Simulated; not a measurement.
**EuMg2Bi2 (P-3m1): all-electron LAPW single point, by script**

The task is an all-electron LAPW single point, for EuMg2Bi2 (P-3m1).

Computed with the Python package of the program. Level of theory: DFT PBEsol, all-electron LAPW.

## (1) Starting point

The structure is trigonal, space group P-3m1 (No. 164). Conventional cell: a = 4.772 Å, b = 4.772 Å, c = 7.837 Å, α = 90.00°, β = 90.00°, γ = 120.00°. Eu (site symmetry -3m) has 6 Bi at 3.38 Å in its first shell of neighbours. Mg (site symmetry 3m) is surrounded by 4 Bi at 2.92 to 2.96 Å. Around Bi (site symmetry 3m) lie 4 Mg at 2.92 to 2.96 Å and 3 Eu at 3.38 Å.

The script holds or builds the structure itself.

## (2) The code

Input file lapw_eumg2bi2.py:

```python
# -*- coding: utf-8 -*-
"""All-electron LAPW single point of EuMg2Bi2."""

import json
import logging
import sys
import warnings

import dft as az
from pymatgen.core import Lattice, Structure
from pymatgen.io.ase import AseAtomsAdaptor

logging.basicConfig(stream=sys.stdout, format="%(levelname)s %(message)s")
logger = logging.getLogger("run")
logger.setLevel(logging.INFO)


def main():
    warnings.simplefilter("ignore", az.DeckWarning)

    pmg_structure = Structure(
        Lattice([[4.7716, 0.0, 0.0], [-2.3858, 4.132327, 0.0], [0.0, 0.0, 7.8365]]),
        ["Eu", "Mg", "Mg", "Bi", "Bi"],
        [
            [0.0, 0.0, 0.0],
            [2 / 3, 1 / 3, 0.6276],
            [1 / 3, 2 / 3, 0.3724],
            [2 / 3, 1 / 3, 0.24992],
            [1 / 3, 2 / 3, 0.75008],
        ],
    )
    structure = az.Crystal.from_ase(AseAtomsAdaptor.get_atoms(pmg_structure)).moments(Eu=7)

    setup = (
        structure.calculation()
        .kpoints(spacing=0.22)
        .occupations("Fermi-Dirac")
        .functional("pbesol")
        .spin(az.SpinTreatment.COLLINEAR)
        .scf(tolerance=1e-09)
        .pseudopotentials("all_electron", lapw=True, basis_error=0.002)
        .band_table()
    )
    planned = setup.session().plan(threads=1)
    facts = planned.describe()
    print("plan:", facts["n_bands"], "bands,", len(facts["kpoints_frac"]), "k-points, plane waves", facts["n_pw_range"], "grid", facts["fft_dense"])
    outcome = planned.execute()
    r = outcome.report

    energy = r["free_energy_ev"]
    logger.info("F of the EuMg2Bi2 cell: {:.6f} eV = {:.6f} Ry = {:.6f} Ha".format(energy, energy / 13.605693, energy / 27.211386))
    logger.info("Fermi level {:.4f} eV, {} k-points, {} symmetry operations".format(r["fermi_energy_ev"], r["n_kpoints"], r["n_symmetry_ops"]))

    fermi = r["fermi_energy_ev"]
    logger.info("levels less the Fermi level (eV) at the first k-points (first spin channel where there are two)")
    for k, levels in list(zip(r["kpoints_frac"], r["eigenvalues_ev"]))[:6]:
        logger.info("k = ({:.3f}, {:.3f}, {:.3f})".format(*k))
        print("   ", " ".join(f"{e - fermi:.3f}" for e in levels))

    print("site moments (muB):", [round(m, 2) for m in r["site_moments_mub"]])
    print("electrons up, down:", [round(n, 3) for n in r["spin_occupation_sums"]])

    keep = ["free_energy_ev", "energy_sigma0_ev", "fermi_energy_ev", "n_iterations", "converged", "magnetization_mub", "n_kpoints"]
    with open("eumg2bi2.json", "w") as handle:
        json.dump({key: r[key] for key in keep}, handle, indent=1)

    errors = r["lapw_basis_errors"]
    logger.info(f"estimated basis error {1000 * errors['total_ev_per_atom']:.3f} meV/atom, target {1000 * errors['basis_error_target_ev_per_atom']:.3f}")
    for sphere in errors["spheres"]:
        logger.info(f"  {sphere['species']:2s} muffin-tin radius {sphere['muffin_tin_radius_ang']:.3f} A, core shells {sphere['core_shells']}")


if __name__ == "__main__":
    main()
```

## (3) Launch

The run is started by

```sh
$ python lapw_eumg2bi2.py
```

Standard output, cut to the lines that bear on the results:

```text
plan: 77 bands, 28 k-points, plane waves [863, 882] grid [24, 24, 36]
INFO F of the EuMg2Bi2 cell: -1476954.444983 eV = -108554.150456 Ry = -54277.075228 Ha
INFO Fermi level 10.9035 eV, 28 k-points, 12 symmetry operations
INFO levels less the Fermi level (eV) at the first k-points (first spin channel where there are two)
INFO k = (0.000, 0.000, 0.000)
[...]
INFO k = (0.000, 0.000, 0.250)
[...]
INFO k = (0.000, 0.000, -0.500)
[...]
INFO k = (0.000, 0.143, 0.000)
[...]
INFO k = (0.000, 0.143, 0.250)
[...]
INFO k = (0.000, 0.143, -0.500)
[...]
site moments (muB): [6.94, -0.01, -0.01, -0.03, -0.03]
electrons up, down: [63.988, 57.012]
INFO estimated basis error 0.422 meV/atom, target 2.000
INFO   Mg muffin-tin radius 1.341 A, core shells 1
INFO   Eu muffin-tin radius 1.804 A, core shells 8
INFO   Bi muffin-tin radius 1.576 A, core shells 9
```

It took 3.1 min on 1 thread of Arm Neoverse V1, shared host; peak memory 1 GiB.

eumg2bi2.json, as written:

```json
{
 "free_energy_ev": -1476954.4449834276,
 "energy_sigma0_ev": -1476954.418270478,
 "fermi_energy_ev": 10.903492084505416,
 "n_iterations": 17,
 "converged": true,
 "magnetization_mub": 6.976628099749988,
 "n_kpoints": 28
}
```

## (4) What the engine kept of the run

From the engine's report, whether the script printed it or not:

```csv
item,value
SCF cycles in all,17
k-points solved,28
plane waves,881
bands,77
valence electrons,121
free energy (eV),-1476954.44498
Fermi level (eV),10.903
```

## (5) The same input on the command line

The engine's input of that run, saved to a file, gives the whole log.

Input file input.yaml:

```yaml
crystal:
  lattice:
    - [4.7716, 0.0, 0.0]
    - [-2.3858, 4.132327, 0.0]
    - [0.0, 0.0, 7.8365]
  atoms:
    - { symbol: Eu, position: [0.0, 0.0, 0.0] }
    - { symbol: Mg, position: [0.6666666666667, 0.3333333333333, 0.6276] }
    - { symbol: Mg, position: [0.3333333333333, 0.6666666666667, 0.3724] }
    - { symbol: Bi, position: [0.6666666666667, 0.3333333333333, 0.24992] }
    - { symbol: Bi, position: [0.3333333333333, 0.6666666666667, 0.75008] }
kpoints:
  mp_grid: { kspacing: 0.22 }
hamiltonian:
  xc: pbesol
  pseudopotentials: { kind: all_electron, lapw: { basis_error: 0.002 } }
magnetization:
  spin_polarized: true
  per_species: { Eu: 7.0 }
scf:
  convergence: { dr2_threshold: 1.0e-09 }
  occupations: { method: fermi_dirac }
output:
  eigenvalues: true
```

The run is started by

```sh
$ dft run input.yaml --threads 1 --pin off --max-ram 3072MiB --backend cpu --events-out ev --progress --plain --runs-dir out
```

Standard output, cut to the lines that bear on the results:

```text
Warning: RAYON_NUM_THREADS=1 ignored (pool sized by the plan → 1); use --threads N
[...]
Pseudopotentials: kind: all_electron
Pseudopotential: Eu, LAPW, valence charge 27, lapw/all_electron/scalar/gaussian/Eu, Koelling and Harmon's equation, gaussian nucleus
Pseudopotential: Mg, LAPW, valence charge 10, lapw/all_electron/scalar/gaussian/Mg, Koelling and Harmon's equation, gaussian nucleus
Pseudopotential: Bi, LAPW, valence charge 37, lapw/all_electron/scalar/gaussian/Bi, Koelling and Harmon's equation, gaussian nucleus
Functional definition: PBEsol
[...]
Crystal: 5 atoms, lattice volume = 154.519 Å³
Basis set: ecut = 183.93046756759026 eV, 881 PW (Γ), exchange–correlation at level 2
Bands: 77, of which v1, the nominal top of the filled ones, is band 61 counted from 1 (60 counted from 0)
Symmetry: 12 space group operations
Space group: P-3m1 (ITA 164), of the structure as read, at distance tolerance 5.4e-5 Å
[...]
the basis was enlarged: its passes take 175.2 KiB over the memory plan, 2 of 2 planned eigensolver slots
[...]
SCF iter  17: F=-1476954.444983 eV  HF=-1476954.444983 eV  |F-HF|=4.66e-10  |Δ(HF+E_count)|=  2.33e-10  Δρ=5.50e-8 (↑5.48e-8 ↓5.50e-8)  dr2=3.04e-11  dr2_m=4.89e-15  M=6.977 μB ∫|m|=7.160 μB  ethr=7.19e-12 (applied; sched 1.00e-12)  ⟨swp⟩=2.0  Hψ=12508  notcnv=0
[...]
SCF converged after 17 iterations
Magnetization: 6.9766 μB (63.9883 up, 57.0117 down)
Absolute magnetization: 7.1598 μB (∫|ρ↑−ρ↓|)
Spin contamination: 0.0215 ħ² per cell (⟨S²⟩ above its minimum at these occupations)
Per-site moments (μB) at R_I (Å): [(6.938560349647883, 1.804184760065065), (-0.005202386505887446, 1.3413795780493), (-0.005202386505887446, 1.3413795780493), (-0.02694501943234684, 1.5759193180445545), (-0.02694501943234684, 1.5759193180445545)]
Free energy (F): -1476954.444983 eV
[...]
E sigma→0 (E₀):  -1476954.418270 eV
Entropy (-TS):   -0.053426 eV (-10.685 meV/atom)
Fermi energy:    10.903492 eV
[...]
--- Band table (eV; the first three rows and the last of 56) ---
[...]
```

Run time: 3.1 min. Hardware: 1 thread of Arm Neoverse V1, shared host; peak memory 0.88 GiB.

Script and command line differ by 0.000 meV in the energy.

## (6) Results

| quantity | value |
| --- | --- |
| free energy | -1476954.4450 eV (-295390.8890 eV/atom) |
| gap on the mesh | none |
| moment, net / absolute | 6.98 / 7.16 μB per cell |

The mesh shows no gap. Caveats:
- All-electron totals depend on functional, relativistic treatment and basis; only differences at equal settings carry meaning.
- Open f shells: without a Hubbard U, without spin-orbit coupling; the state reached hangs on the start and needn't be the lowest.
- The computed bands are complete only to about 4.4 eV above the Fermi level.
- For a metal this k-point mesh is coarse: on a finer one energies can move by several to tens of meV an atom and pressures by half a GPa or more, differences at one mesh by less.
- An absolute Fermi energy rests on an arbitrary zero of the periodic potential and has no direct meaning.
- Levels are Kohn-Sham eigenvalues on this mesh, without spin-orbit coupling.
